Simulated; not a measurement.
# AlIr: the cost of one run

Program: an electronic-structure code. Level of theory: DFT PBE, scalar-relativistic, plane waves, PAW. These are calculated values, not measurements.

2 further runs of the same task are left out: 2 set aside as unsound or not needed.

## (1) The starting structure

The structure is cubic, space group Pm-3m (No. 221). The conventional cell has a = 3.016 Å, b = 3.016 Å, c = 3.016 Å, α = 90.00°, β = 90.00°, γ = 90.00°. Al (site symmetry m-3m) is surrounded by 8 Ir at 2.61 Å. Ir (site symmetry m-3m) has 8 Al at 2.61 Å as nearest neighbours.

Coordinates:

```cif
data_structure
_symmetry_space_group_name_H-M 'Pm-3m'
_symmetry_Int_Tables_number 221
_cell_length_a 3.0157
_cell_length_b 3.0157
_cell_length_c 3.0157
_cell_angle_alpha 90.000
_cell_angle_beta 90.000
_cell_angle_gamma 90.000
_cell_volume 27.42
loop_
_atom_site_label
_atom_site_type_symbol
_atom_site_symmetry_multiplicity
_atom_site_Wyckoff_symbol
_atom_site_fract_x
_atom_site_fract_y
_atom_site_fract_z
_atom_site_occupancy
Al1 Al 1 a 0.00000 0.00000 0.00000 1
Ir1 Ir 1 b 0.50000 0.50000 0.50000 1
```

It goes back to an entry of the Materials Project, which need not be the stable form.

This cell was relaxed beforehand with the same method: volume 13.71 Å³/atom, gap on the mesh none (metal).

## (2) The bulk in the plane's own cell

To let mesh errors cancel, the bulk is computed in a cell built on the (111) plane.

input.yaml reads:

```yaml
crystal:
  lattice:
    - [4.2647839648, 0.0, 0.0]
    - [-2.1323919824, 3.6934112551, 0.0]
    - [0.0, 0.0, 5.2232722884]
  atoms:
    - { symbol: Al, position: [0.0, 0.0, 0.0] }
    - { symbol: Al, position: [0.6666666667, 0.3333333333, 0.3333333333] }
    - { symbol: Al, position: [0.3333333333, 0.6666666667, 0.6666666667] }
    - { symbol: Ir, position: [0.3333333333, 0.6666666667, 0.1666666667] }
    - { symbol: Ir, position: [1.0, 1.0, 0.5] }
    - { symbol: Ir, position: [0.6666666667, 0.3333333333, 0.8333333333] }
basis:
  ecutwfc: 420
kpoints:
  mp_grid: { grid: [9, 9, 8] }
hamiltonian:
  xc: pbe
scf:
  occupations: { method: gaussian, width: 0.1 }
output:
  forces: true
  stress: true
  eigenvalues: true
```

Launch:

```
$ dft run input.yaml --threads 2 --pin off --max-ram 5120MiB --backend cpu --events-out ev --progress --plain --runs-dir out
```

Q: Estimate wall time and peak memory on 2 threads of Intel Xeon Platinum 8559C (Emerald Rapids), shared host.

About 3.7 s, with a peak of 0.59 GiB.
